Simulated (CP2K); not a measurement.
The system is Nb2CN.

```xyz
4
Lattice="5.5045 0.0000 0.0000 4.5878 3.0417 0.0000 4.5878 1.3827 2.7092" Properties=species:S:1:pos:R:3 pbc="T T T"
Nb    3.7669    1.1353    0.6952
Nb   10.9133    3.2891    2.0141
N     7.3401    2.2122    1.3546
C     0.0000    0.0000    0.0000
```

The cell comes from a database or a generator and needn't be the stable form of this composition.

| Quantity | Value |
| --- | --- |
| Program | CP2K 2026.2 |
| Task | single point |
| Functional | PBEsol |
| Potentials or basis | POTENTIAL_UZH Nb GTH-PBE-q13, N GTH-PBE-q5, C GTH-PBE-q4; TZVP-MOLOPT-PBE-GTH basis |
| Density cutoff | 6123 eV |
| k mesh | 10 × 10 × 10 |
| Occupations | fermi-dirac, width 0.05 eV |
| Spin | no spin polarisation |

On this cell: pressure -9.2 GPa; largest force 0.222 eV/Å; band gap on the k mesh none (metal or under the smearing width).

The same run follows on a disturbed copy (atoms moved at random, drawn with an rms of 0.05 Å):

```
Nb N C
1.0
     5.50453    0.00000    0.00000
     4.58780    3.04169    0.00000
     4.58780    1.38270    2.70924
Nb N C
2 1 1
Direct
  0.23468 0.27258 0.26220
  0.74645 0.74832 0.73424
  0.50571 0.49962 0.49227
  0.00494 0.01355 0.99256
```

Question: What does the disturbed cell give?

Answer: The energy (extrapolated to zero smearing) moves by +13.5 meV/atom; pressure -8.5 GPa; largest force 1.012 eV/Å; band gap on the k mesh none (metal or under the smearing width).

Forces on the atoms (eV/Å):
```
Nb   0.142 -0.447 -0.423
Nb   0.637  0.249  0.058
N    0.212  0.308  0.100
C   -0.970 -0.104  0.269
```

Stress tensor (GPa, compression positive):
```
-9.75  1.63  1.13
 1.63 -7.87  0.04
 1.13  0.04 -7.82
```

Caveats: the potentials were made for another functional, which shifts forces and pressure; the basis of atomic orbitals isn't converged, which shifts pressures, moduli and gaps.

Of two timed runs behind this (PBEsol single point; inputs of 4 atoms), the shorter needed 3.1 min of wall time and the longer 3.2 min, on 3 MPI ranks of Arm Neoverse V2. Launch command: `OMP_NUM_THREADS=1 mpirun -n 3 cp2k.psmp -i nb2cn_scf.inp -o nb2cn_scf.out`. The hosts were shared with other jobs, which can slow a run.
